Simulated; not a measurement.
**GeHO (doublet): r2SCANh, wB97M-V over a scan of the distance Ge1–O2, cc-pVDZ**

Aim: run GeHO (doublet) with these functionals over a scan of the distance Ge1–O2, and hold them against the top wave-function level at the same points.

Computed with an electronic-structure code, Gaussian basis. Level: cc-pVDZ, all electrons in the functionals.

Plan: r2SCANh, wB97M-V, at 1.336 Å; 1.499 Å; 1.651 Å; 1.825 Å; 2.061 Å; 2.222 Å; 2.649 Å; 3.075 Å; 3.543 Å; 4.439 Å; 5.717 Å (not every functional at every point).

36 further runs of the same task are left out: 13 for a known fault of the program, 19 that didn't finish, 4 set aside as unsound or not needed.

### 1 What is computed

The geometry derives from a PBE0/def2-TZVP stationary point (not a proven minimum). One bond is set to the value named and the two fragments are kept rigid. No spin-orbit coupling is included. The filled d shell of Ge may be among the frozen orbitals whatever the setting's name suggests; the logs give the count.

3 atoms, charge 0, spin multiplicity 2.

Atoms are counted from 1 here; the program's logs count them from 0.

Bond lengths: Ge1–O2 1.499 Å, Ge1–H3 1.599 Å. Angles: O2–Ge1–H3 112.9°.

Geometry (Å):

```xyz
3
GeHO
Ge    0.00000   -0.03825    0.25825
O     0.00000    0.08683   -1.23552
H     0.00000    1.37798    1.00034
```

No dispersion term is added; wB97M-V holds VV10 nonlocal correlation.

The geometry shown and the zero of energy belong to the point 1.499 Å. The yardstick, UCCSDT(Q), and other wave-function levels (R restricted, U unrestricted, valence and pair active spaces) come from earlier runs.

### 2 r2SCANh, 1.336 Å

The input, in.yaml:

```yaml
crystal:
  periodic: [false, false, false]
  atoms:
    - {symbol: Ge, position_ang: [0.000000, -0.035819, 0.229261]}
    - {symbol: O, position_ang: [0.000000, 0.075659, -1.102080]}
    - {symbol: H, position_ang: [0.000000, 1.380411, 0.971346]}
basis:
  gaussian: {orbitals: cc-pVDZ}
magnetization: {spin_polarized: true, initial_magnetization: 1}
hamiltonian: {xc: {name: r2SCANh}}
```

Run with:

```sh
> dft run in.yaml --threads 1 --pin off --events-out ev --progress --plain --max-ram 2393MiB
```

What it wrote:

```text
Functional definition: r2SCANh
  name "r2SCANh"
  cite "Bursch, Neugebauer, Ehlert & Grimme, J. Chem. Phys. 156, 134105 (2022) doi:10.1063/5.0086040"
  cite "Furness, Kaplan, Ning, Perdew & Sun, J. Phys. Chem. Lett. 11, 8208 (2020) doi:10.1021/acs.jpclett.0c02405"
  cite "Furness, Kaplan, Ning, Perdew & Sun, J. Phys. Chem. Lett. 11, 9248 (2020) doi:10.1021/acs.jpclett.0c03077"
  parent r2scan
  parameter a = 0.1
  parameter k0 = 0.174
  parameter k1 = 0.065
  parameter a1 = 4.9479
  exchange = (1 - a)*r2scan_x(k0 = k0, k1 = k1, a1 = a1) + a*exact_x
  correlation = r2scan_c
503 factors; integrals over basis functions are off by at most 1.2e-3 eV
mean field evaluation 1: about -58564.7542 eV, gradient 4.6e1 eV
mean field evaluation 2: about -58489.5046 eV, gradient 1.3e2 eV
mean field evaluation 4: about -58572.8194 eV, gradient 3.7e0 eV
mean field evaluation 8: about -58572.9181 eV, gradient 7.5e-2 eV
mean field evaluation 16: about -58572.9182 eV, gradient 1.8e-4 eV
mean field -58572.91815071 eV, -2152.5150398887 hartree, gradient 4.7e-5 eV, S^2 0.759421; 0 other end points of the search recorded, 0 dependent functions left out
reference -58572.91815870 eV, -2152.5150401823 hartree; 21, 20 occupied and 25, 26 virtual orbitals, 503 factors
Total energy: -58572.91815870 eV, -2152.5150401823 hartree
```

It took 3.1 s on 1 thread of Arm Neoverse V2, shared host.

From the report: ⟨S²⟩ of the determinant 0.759 (pure doublet: 0.75).

### 3 r2SCANh, 1.499 Å

The input, in.yaml:

```yaml
crystal:
  periodic: [false, false, false]
  atoms:
    - {symbol: Ge, position_ang: [0.000000, -0.038246, 0.258251]}
    - {symbol: O, position_ang: [0.000000, 0.086832, -1.235522]}
    - {symbol: H, position_ang: [0.000000, 1.377984, 1.000336]}
basis:
  gaussian: {orbitals: cc-pVDZ}
magnetization: {spin_polarized: true, initial_magnetization: 1}
hamiltonian: {xc: {name: r2SCANh}}
```

Same command.

What it wrote, shortened:

```text
Functional definition: r2SCANh
  name "r2SCANh"
  cite "Bursch, Neugebauer, Ehlert & Grimme, J. Chem. Phys. 156, 134105 (2022) doi:10.1063/5.0086040"
  cite "Furness, Kaplan, Ning, Perdew & Sun, J. Phys. Chem. Lett. 11, 8208 (2020) doi:10.1021/acs.jpclett.0c02405"
  cite "Furness, Kaplan, Ning, Perdew & Sun, J. Phys. Chem. Lett. 11, 9248 (2020) doi:10.1021/acs.jpclett.0c03077"
  parent r2scan
[...]
504 factors; integrals over basis functions are off by at most 1.2e-3 eV
[...]
mean field -58576.39080902 eV, -2152.6426577276 hartree, gradient 1.7e-5 eV, S^2 0.760776; 0 other end points of the search recorded, 0 dependent functions left out
reference -58576.39081681 eV, -2152.6426580141 hartree; 21, 20 occupied and 25, 26 virtual orbitals, 504 factors
Total energy: -58576.39081681 eV, -2152.6426580141 hartree
```

Run time: 3 s. Hardware: 1 thread of Arm Neoverse V2, shared host.

From the report: ⟨S²⟩ of the determinant 0.761 (pure doublet: 0.75).

### 4 r2SCANh, 1.651 Å

The input, in.yaml:

```yaml
crystal:
  periodic: [false, false, false]
  atoms:
    - {symbol: Ge, position_ang: [0.000000, -0.040516, 0.285357]}
    - {symbol: O, position_ang: [0.000000, 0.097280, -1.360296]}
    - {symbol: H, position_ang: [0.000000, 1.375714, 1.027442]}
basis:
  gaussian: {orbitals: cc-pVDZ}
magnetization: {spin_polarized: true, initial_magnetization: 1}
hamiltonian: {xc: {name: r2SCANh}}
```

Same command.

What it wrote, shortened:

```text
Functional definition: r2SCANh
  name "r2SCANh"
  cite "Bursch, Neugebauer, Ehlert & Grimme, J. Chem. Phys. 156, 134105 (2022) doi:10.1063/5.0086040"
  cite "Furness, Kaplan, Ning, Perdew & Sun, J. Phys. Chem. Lett. 11, 8208 (2020) doi:10.1021/acs.jpclett.0c02405"
  cite "Furness, Kaplan, Ning, Perdew & Sun, J. Phys. Chem. Lett. 11, 9248 (2020) doi:10.1021/acs.jpclett.0c03077"
  parent r2scan
[...]
503 factors; integrals over basis functions are off by at most 1.2e-3 eV
[...]
mean field -58577.14326123 eV, -2152.6703098363 hartree, gradient 4.1e-5 eV, S^2 0.764290; 0 other end points of the search recorded, 0 dependent functions left out
reference -58577.14326888 eV, -2152.6703101177 hartree; 21, 20 occupied and 25, 26 virtual orbitals, 503 factors
Total energy: -58577.14326888 eV, -2152.6703101177 hartree
```

Run time: 3.2 s. Hardware: 1 thread of Arm Neoverse V2, shared host.

From the report: ⟨S²⟩ of the determinant 0.764 (pure doublet: 0.75).

From 1.499 Å: -0.752 eV.

### 5 r2SCANh, 1.825 Å

The input, in.yaml:

```yaml
crystal:
  periodic: [false, false, false]
  atoms:
    - {symbol: Ge, position_ang: [0.000000, -0.043101, 0.316229]}
    - {symbol: O, position_ang: [0.000000, 0.109180, -1.502407]}
    - {symbol: H, position_ang: [0.000000, 1.373129, 1.058314]}
basis:
  gaussian: {orbitals: cc-pVDZ}
magnetization: {spin_polarized: true, initial_magnetization: 1}
hamiltonian: {xc: {name: r2SCANh}}
```

The command is unchanged.

What it wrote, shortened:

```text
Functional definition: r2SCANh
  name "r2SCANh"
  cite "Bursch, Neugebauer, Ehlert & Grimme, J. Chem. Phys. 156, 134105 (2022) doi:10.1063/5.0086040"
  cite "Furness, Kaplan, Ning, Perdew & Sun, J. Phys. Chem. Lett. 11, 8208 (2020) doi:10.1021/acs.jpclett.0c02405"
  cite "Furness, Kaplan, Ning, Perdew & Sun, J. Phys. Chem. Lett. 11, 9248 (2020) doi:10.1021/acs.jpclett.0c03077"
  parent r2scan
[...]
501 factors; integrals over basis functions are off by at most 9.9e-4 eV
[...]
mean field -58576.81934282 eV, -2152.6584060543 hartree, gradient 2.8e-5 eV, S^2 0.773394; 3 other end points of the search recorded, 0 dependent functions left out
reference -58576.81935038 eV, -2152.6584063323 hartree; 21, 20 occupied and 25, 26 virtual orbitals, 501 factors
Total energy: -58576.81935038 eV, -2152.6584063323 hartree
```

Run time: 4.2 s. Hardware: 1 thread of Arm Neoverse V2, shared host.

From the report: ⟨S²⟩ of the determinant 0.773 (pure doublet: 0.75).

From 1.499 Å: -0.429 eV.

### 6 r2SCANh, 2.061 Å

The input, in.yaml:

```yaml
crystal:
  periodic: [false, false, false]
  atoms:
    - {symbol: Ge, position_ang: [0.000000, -0.046615, 0.358201]}
    - {symbol: O, position_ang: [0.000000, 0.125357, -1.695611]}
    - {symbol: H, position_ang: [0.000000, 1.369615, 1.100286]}
basis:
  gaussian: {orbitals: cc-pVDZ}
magnetization: {spin_polarized: true, initial_magnetization: 1}
hamiltonian: {xc: {name: r2SCANh}}
```

The command is unchanged.

What it wrote, shortened:

```text
Functional definition: r2SCANh
  name "r2SCANh"
  cite "Bursch, Neugebauer, Ehlert & Grimme, J. Chem. Phys. 156, 134105 (2022) doi:10.1063/5.0086040"
  cite "Furness, Kaplan, Ning, Perdew & Sun, J. Phys. Chem. Lett. 11, 8208 (2020) doi:10.1021/acs.jpclett.0c02405"
  cite "Furness, Kaplan, Ning, Perdew & Sun, J. Phys. Chem. Lett. 11, 9248 (2020) doi:10.1021/acs.jpclett.0c03077"
  parent r2scan
[...]
501 factors; integrals over basis functions are off by at most 1.1e-3 eV
[...]
mean field -58575.91176870 eV, -2152.6250533208 hartree, gradient 1.3e-5 eV, S^2 0.777131; 5 other end points of the search recorded, 0 dependent functions left out
reference -58575.91177615 eV, -2152.6250535947 hartree; 21, 20 occupied and 25, 26 virtual orbitals, 501 factors
Total energy: -58575.91177615 eV, -2152.6250535947 hartree
```

Run time: 4.7 s. Hardware: 1 thread of Arm Neoverse V2, shared host.

From the report: ⟨S²⟩ of the determinant 0.777 (pure doublet: 0.75).

From 1.499 Å: +0.479 eV.

### 7 r2SCANh, 2.222 Å

The input, in.yaml:

```yaml
crystal:
  periodic: [false, false, false]
  atoms:
    - {symbol: Ge, position_ang: [0.000000, -0.049013, 0.386835]}
    - {symbol: O, position_ang: [0.000000, 0.136394, -1.827416]}
    - {symbol: H, position_ang: [0.000000, 1.367217, 1.128920]}
basis:
  gaussian: {orbitals: cc-pVDZ}
magnetization: {spin_polarized: true, initial_magnetization: 1}
hamiltonian: {xc: {name: r2SCANh}}
```

Same command.

What it wrote, shortened:

```text
Functional definition: r2SCANh
  name "r2SCANh"
  cite "Bursch, Neugebauer, Ehlert & Grimme, J. Chem. Phys. 156, 134105 (2022) doi:10.1063/5.0086040"
  cite "Furness, Kaplan, Ning, Perdew & Sun, J. Phys. Chem. Lett. 11, 8208 (2020) doi:10.1021/acs.jpclett.0c02405"
  cite "Furness, Kaplan, Ning, Perdew & Sun, J. Phys. Chem. Lett. 11, 9248 (2020) doi:10.1021/acs.jpclett.0c03077"
  parent r2scan
[...]
501 factors; integrals over basis functions are off by at most 1.1e-3 eV
[...]
mean field -58575.29746301 eV, -2152.6024780030 hartree, gradient 2.0e-5 eV, S^2 0.794208; 4 other end points of the search recorded, 0 dependent functions left out
reference -58575.29747046 eV, -2152.6024782769 hartree; 21, 20 occupied and 25, 26 virtual orbitals, 501 factors
Total energy: -58575.29747046 eV, -2152.6024782769 hartree
```

It took 6 s on 1 thread of Arm Neoverse V2, shared host.

From the report: ⟨S²⟩ of the determinant 0.794 (pure doublet: 0.75).

From 1.499 Å: +1.093 eV.

### 8 r2SCANh, 2.649 Å

The input, in.yaml:

```yaml
crystal:
  periodic: [false, false, false]
  atoms:
    - {symbol: Ge, position_ang: [0.000000, -0.055372, 0.462776]}
    - {symbol: O, position_ang: [0.000000, 0.165664, -2.176986]}
    - {symbol: H, position_ang: [0.000000, 1.360858, 1.204861]}
basis:
  gaussian: {orbitals: cc-pVDZ}
magnetization: {spin_polarized: true, initial_magnetization: 1}
hamiltonian: {xc: {name: r2SCANh}}
```

Launched as before.

What it wrote, shortened:

```text
Functional definition: r2SCANh
  name "r2SCANh"
  cite "Bursch, Neugebauer, Ehlert & Grimme, J. Chem. Phys. 156, 134105 (2022) doi:10.1063/5.0086040"
  cite "Furness, Kaplan, Ning, Perdew & Sun, J. Phys. Chem. Lett. 11, 8208 (2020) doi:10.1021/acs.jpclett.0c02405"
  cite "Furness, Kaplan, Ning, Perdew & Sun, J. Phys. Chem. Lett. 11, 9248 (2020) doi:10.1021/acs.jpclett.0c03077"
  parent r2scan
[...]
501 factors; integrals over basis functions are off by at most 1.2e-3 eV
[...]
mean field -58573.95213136 eV, -2152.5530379768 hartree, gradient 6.4e-6 eV, S^2 1.041603; 4 other end points of the search recorded, 0 dependent functions left out
reference -58573.95213914 eV, -2152.5530382627 hartree; 21, 20 occupied and 25, 26 virtual orbitals, 501 factors
Total energy: -58573.95213914 eV, -2152.5530382627 hartree
```

Run time: 6 s. Hardware: 1 thread of Arm Neoverse V2, shared host.

From the report: ⟨S²⟩ of the determinant 1.042 (pure doublet: 0.75).

From 1.499 Å: +2.439 eV.

### 9 r2SCANh, 3.075 Å

The input, in.yaml:

```yaml
crystal:
  periodic: [false, false, false]
  atoms:
    - {symbol: Ge, position_ang: [0.000000, -0.061716, 0.538539]}
    - {symbol: O, position_ang: [0.000000, 0.194867, -2.525737]}
    - {symbol: H, position_ang: [0.000000, 1.354514, 1.280624]}
basis:
  gaussian: {orbitals: cc-pVDZ}
magnetization: {spin_polarized: true, initial_magnetization: 1}
hamiltonian: {xc: {name: r2SCANh}}
```

Launched as before.

What it wrote, shortened:

```text
Functional definition: r2SCANh
  name "r2SCANh"
  cite "Bursch, Neugebauer, Ehlert & Grimme, J. Chem. Phys. 156, 134105 (2022) doi:10.1063/5.0086040"
  cite "Furness, Kaplan, Ning, Perdew & Sun, J. Phys. Chem. Lett. 11, 8208 (2020) doi:10.1021/acs.jpclett.0c02405"
  cite "Furness, Kaplan, Ning, Perdew & Sun, J. Phys. Chem. Lett. 11, 9248 (2020) doi:10.1021/acs.jpclett.0c03077"
  parent r2scan
[...]
504 factors; integrals over basis functions are off by at most 9.6e-4 eV
[...]
mean field -58573.22584007 eV, -2152.5263472642 hartree, gradient 5.5e-6 eV, S^2 1.405283; 10 other end points of the search recorded, 0 dependent functions left out
reference -58573.22584778 eV, -2152.5263475476 hartree; 21, 20 occupied and 25, 26 virtual orbitals, 504 factors
Total energy: -58573.22584778 eV, -2152.5263475476 hartree
```

Wall time 19 s (1 thread of Arm Neoverse V2, shared host).

From the report: ⟨S²⟩ of the determinant 1.405 (pure doublet: 0.75). The determinant is far from a pure spin state, so its energy mixes those of several spin states (harmless only where they are near-degenerate, as at dissociation).

From 1.499 Å: +3.165 eV.

### 10 r2SCANh, 3.543 Å

The input, in.yaml:

```yaml
crystal:
  periodic: [false, false, false]
  atoms:
    - {symbol: Ge, position_ang: [0.000000, -0.068685, 0.621772]}
    - {symbol: O, position_ang: [0.000000, 0.226948, -2.908872]}
    - {symbol: H, position_ang: [0.000000, 1.347545, 1.363857]}
basis:
  gaussian: {orbitals: cc-pVDZ}
magnetization: {spin_polarized: true, initial_magnetization: 1}
hamiltonian: {xc: {name: r2SCANh}}
```

The command is unchanged.

What it wrote, shortened:

```text
Functional definition: r2SCANh
  name "r2SCANh"
  cite "Bursch, Neugebauer, Ehlert & Grimme, J. Chem. Phys. 156, 134105 (2022) doi:10.1063/5.0086040"
  cite "Furness, Kaplan, Ning, Perdew & Sun, J. Phys. Chem. Lett. 11, 8208 (2020) doi:10.1021/acs.jpclett.0c02405"
  cite "Furness, Kaplan, Ning, Perdew & Sun, J. Phys. Chem. Lett. 11, 9248 (2020) doi:10.1021/acs.jpclett.0c03077"
  parent r2scan
[...]
503 factors; integrals over basis functions are off by at most 9.6e-4 eV
[...]
mean field -58572.89585710 eV, -2152.5142206137 hartree, gradient 4.1e-6 eV, S^2 1.591396; 12 other end points of the search recorded, 0 dependent functions left out
reference -58572.89586523 eV, -2152.5142209124 hartree; 21, 20 occupied and 25, 26 virtual orbitals, 503 factors
Total energy: -58572.89586523 eV, -2152.5142209124 hartree
```

Wall time 68 s (1 thread of Arm Neoverse V2, shared host).

From the report: ⟨S²⟩ of the determinant 1.591 (pure doublet: 0.75). The determinant is far from a pure spin state, so its energy mixes those of several spin states (harmless only where they are near-degenerate, as at dissociation).

From 1.499 Å: +3.495 eV.

### 11 r2SCANh, 4.439 Å

The input, in.yaml:

```yaml
crystal:
  periodic: [false, false, false]
  atoms:
    - {symbol: Ge, position_ang: [0.000000, -0.595542, 1.227145]}
    - {symbol: O, position_ang: [0.000000, -0.225146, -3.196375]}
    - {symbol: H, position_ang: [0.000000, 0.820688, 1.969230]}
basis:
  gaussian: {orbitals: cc-pVDZ}
magnetization: {spin_polarized: true, initial_magnetization: 1}
hamiltonian: {xc: {name: r2SCANh}}
```

The command is unchanged.

What it wrote, shortened:

```text
Functional definition: r2SCANh
  name "r2SCANh"
  cite "Bursch, Neugebauer, Ehlert & Grimme, J. Chem. Phys. 156, 134105 (2022) doi:10.1063/5.0086040"
  cite "Furness, Kaplan, Ning, Perdew & Sun, J. Phys. Chem. Lett. 11, 8208 (2020) doi:10.1021/acs.jpclett.0c02405"
  cite "Furness, Kaplan, Ning, Perdew & Sun, J. Phys. Chem. Lett. 11, 9248 (2020) doi:10.1021/acs.jpclett.0c03077"
  parent r2scan
[...]
501 factors; integrals over basis functions are off by at most 9.5e-4 eV
[...]
mean field -58572.68660810 eV, -2152.5065308548 hartree, gradient 9.0e-7 eV, S^2 1.716111; 12 other end points of the search recorded, 0 dependent functions left out
reference -58572.68661651 eV, -2152.5065311640 hartree; 21, 20 occupied and 25, 26 virtual orbitals, 501 factors
Total energy: -58572.68661651 eV, -2152.5065311640 hartree
```

Wall time 82 s (1 thread of Arm Neoverse V2, shared host).

From the report: ⟨S²⟩ of the determinant 1.716 (pure doublet: 0.75). The determinant is far from a pure spin state, so its energy mixes those of several spin states (harmless only where they are near-degenerate, as at dissociation).

From 1.499 Å: +3.704 eV.

### 12 r2SCANh, 5.717 Å

The input, in.yaml:

```yaml
crystal:
  periodic: [false, false, false]
  atoms:
    - {symbol: Ge, position_ang: [0.000000, -0.631088, 1.651659]}
    - {symbol: O, position_ang: [0.000000, -0.154054, -4.045404]}
    - {symbol: H, position_ang: [0.000000, 0.785142, 2.393744]}
basis:
  gaussian: {orbitals: cc-pVDZ}
magnetization: {spin_polarized: true, initial_magnetization: 1}
hamiltonian: {xc: {name: r2SCANh}}
```

Launched as before.

What it wrote, shortened:

```text
Functional definition: r2SCANh
  name "r2SCANh"
  cite "Bursch, Neugebauer, Ehlert & Grimme, J. Chem. Phys. 156, 134105 (2022) doi:10.1063/5.0086040"
  cite "Furness, Kaplan, Ning, Perdew & Sun, J. Phys. Chem. Lett. 11, 8208 (2020) doi:10.1021/acs.jpclett.0c02405"
  cite "Furness, Kaplan, Ning, Perdew & Sun, J. Phys. Chem. Lett. 11, 9248 (2020) doi:10.1021/acs.jpclett.0c03077"
  parent r2scan
[...]
500 factors; integrals over basis functions are off by at most 9.5e-4 eV
[...]
mean field -58572.64275431 eV, -2152.5049192577 hartree, gradient 1.7e-6 eV, S^2 1.758228; 9 other end points of the search recorded, 0 dependent functions left out
reference -58572.64276299 eV, -2152.5049195767 hartree; 21, 20 occupied and 25, 26 virtual orbitals, 500 factors
Total energy: -58572.64276299 eV, -2152.5049195767 hartree
```

Wall time 66 s (1 thread of Arm Neoverse V2, shared host).

From the report: ⟨S²⟩ of the determinant 1.758 (pure doublet: 0.75). The determinant is far from a pure spin state, so its energy mixes those of several spin states (harmless only where they are near-degenerate, as at dissociation).

From 1.499 Å: +3.748 eV.

### 13 wB97M-V, 1.336 Å

The input, in.yaml:

```yaml
crystal:
  periodic: [false, false, false]
  atoms:
    - {symbol: Ge, position_ang: [0.000000, -0.035819, 0.229261]}
    - {symbol: O, position_ang: [0.000000, 0.075659, -1.102080]}
    - {symbol: H, position_ang: [0.000000, 1.380411, 0.971346]}
basis:
  gaussian: {orbitals: cc-pVDZ}
magnetization: {spin_polarized: true, initial_magnetization: 1}
hamiltonian: {xc: {name: wB97M-V}}
output: {orbitals: {seedname: orbitals}}
```

The command is unchanged.

What it wrote, shortened:

```text
Functional definition: wB97M-V
  name "wB97M-V"
  cite "Mardirossian & Head-Gordon, J. Chem. Phys. 144, 214110 (2016) doi:10.1063/1.4952647"
  cite "Becke, J. Chem. Phys. 107, 8554 (1997) doi:10.1063/1.475007"
  cite "Vydrov & Van Voorhis, J. Chem. Phys. 133, 244103 (2010) doi:10.1063/1.3521275"
  # Of w^i u^j: cxij and so on, Table III.
[...]
  gx(w, u) = 1 - cx + cx01*u + cx10*w
  gss(w, u) = css00 + css04*u^4 + css10*w + css20*w^2 + css43*w^4*u^3
  gos(w, u) = cos00 + cos10*w + (cos20 + cos21*u)*w^2 + (cos60 + cos61*u)*w^6
[...]
      + integral(e_c_pw_mod_opposite_spin*gos(b97_w_opposite, b97_u_opposite)) + vv10(b, c)
503 factors; integrals over basis functions are off by at most 1.2e-3 eV
127 factors; integrals over basis functions are off by at most 4.4e-6 eV
[...]
mean field -58570.77237392 eV, -2152.4361840460 hartree, gradient 4.2e-5 eV, S^2 0.756013; 0 other end points of the search recorded, 0 dependent functions left out
reference -58570.77240356 eV, -2152.4361851354 hartree; 21, 20 occupied and 25, 26 virtual orbitals, 503 factors
Total energy: -58570.77240356 eV, -2152.4361851354 hartree
```

Run time: 7 s. Hardware: 1 thread of Arm Neoverse V2, shared host.

From the report: ⟨S²⟩ of the determinant 0.756 (pure doublet: 0.75).

### 14 wB97M-V, 1.499 Å

The input, in.yaml:

```yaml
crystal:
  periodic: [false, false, false]
  atoms:
    - {symbol: Ge, position_ang: [0.000000, -0.038246, 0.258251]}
    - {symbol: O, position_ang: [0.000000, 0.086832, -1.235522]}
    - {symbol: H, position_ang: [0.000000, 1.377984, 1.000336]}
basis:
  gaussian: {orbitals: cc-pVDZ}
magnetization: {spin_polarized: true, initial_magnetization: 1}
hamiltonian: {xc: {name: wB97M-V}}
output: {forces: true, orbitals: {seedname: orbitals}}
```

Launched as before.

What it wrote, shortened:

```text
Functional definition: wB97M-V
  name "wB97M-V"
  cite "Mardirossian & Head-Gordon, J. Chem. Phys. 144, 214110 (2016) doi:10.1063/1.4952647"
  cite "Becke, J. Chem. Phys. 107, 8554 (1997) doi:10.1063/1.475007"
  cite "Vydrov & Van Voorhis, J. Chem. Phys. 133, 244103 (2010) doi:10.1063/1.3521275"
  # Of w^i u^j: cxij and so on, Table III.
[...]
  gx(w, u) = 1 - cx + cx01*u + cx10*w
  gss(w, u) = css00 + css04*u^4 + css10*w + css20*w^2 + css43*w^4*u^3
  gos(w, u) = cos00 + cos10*w + (cos20 + cos21*u)*w^2 + (cos60 + cos61*u)*w^6
[...]
      + integral(e_c_pw_mod_opposite_spin*gos(b97_w_opposite, b97_u_opposite)) + vv10(b, c)
504 factors; integrals over basis functions are off by at most 1.2e-3 eV
127 factors; integrals over basis functions are off by at most 4.4e-6 eV
[...]
mean field -58574.24690005 eV, -2152.5638705264 hartree, gradient 4.6e-5 eV, S^2 0.757654; 0 other end points of the search recorded, 0 dependent functions left out
[...]
reference -58574.24692946 eV, -2152.5638716072 hartree; 21, 20 occupied and 25, 26 virtual orbitals, 504 factors
Total energy: -58574.24692946 eV, -2152.5638716072 hartree
Atom 0 at     0.000000    -0.038246     0.258251 Å, force     0.000000    -0.759478    10.337992 eV/Å
Atom 1 at     0.000000     0.086832    -1.235522 Å, force    -0.000000     0.696873   -10.569220 eV/Å
Atom 2 at     0.000000     1.377984     1.000336 Å, force     0.000000     0.062605     0.231228 eV/Å
Dipole moment:     0.000000    -0.024619     0.578750 e Å
```

Wall time 7.5 s (1 thread of Arm Neoverse V2, shared host).

From the report: ⟨S²⟩ of the determinant 0.758 (pure doublet: 0.75).

[end of part 1 of 2]
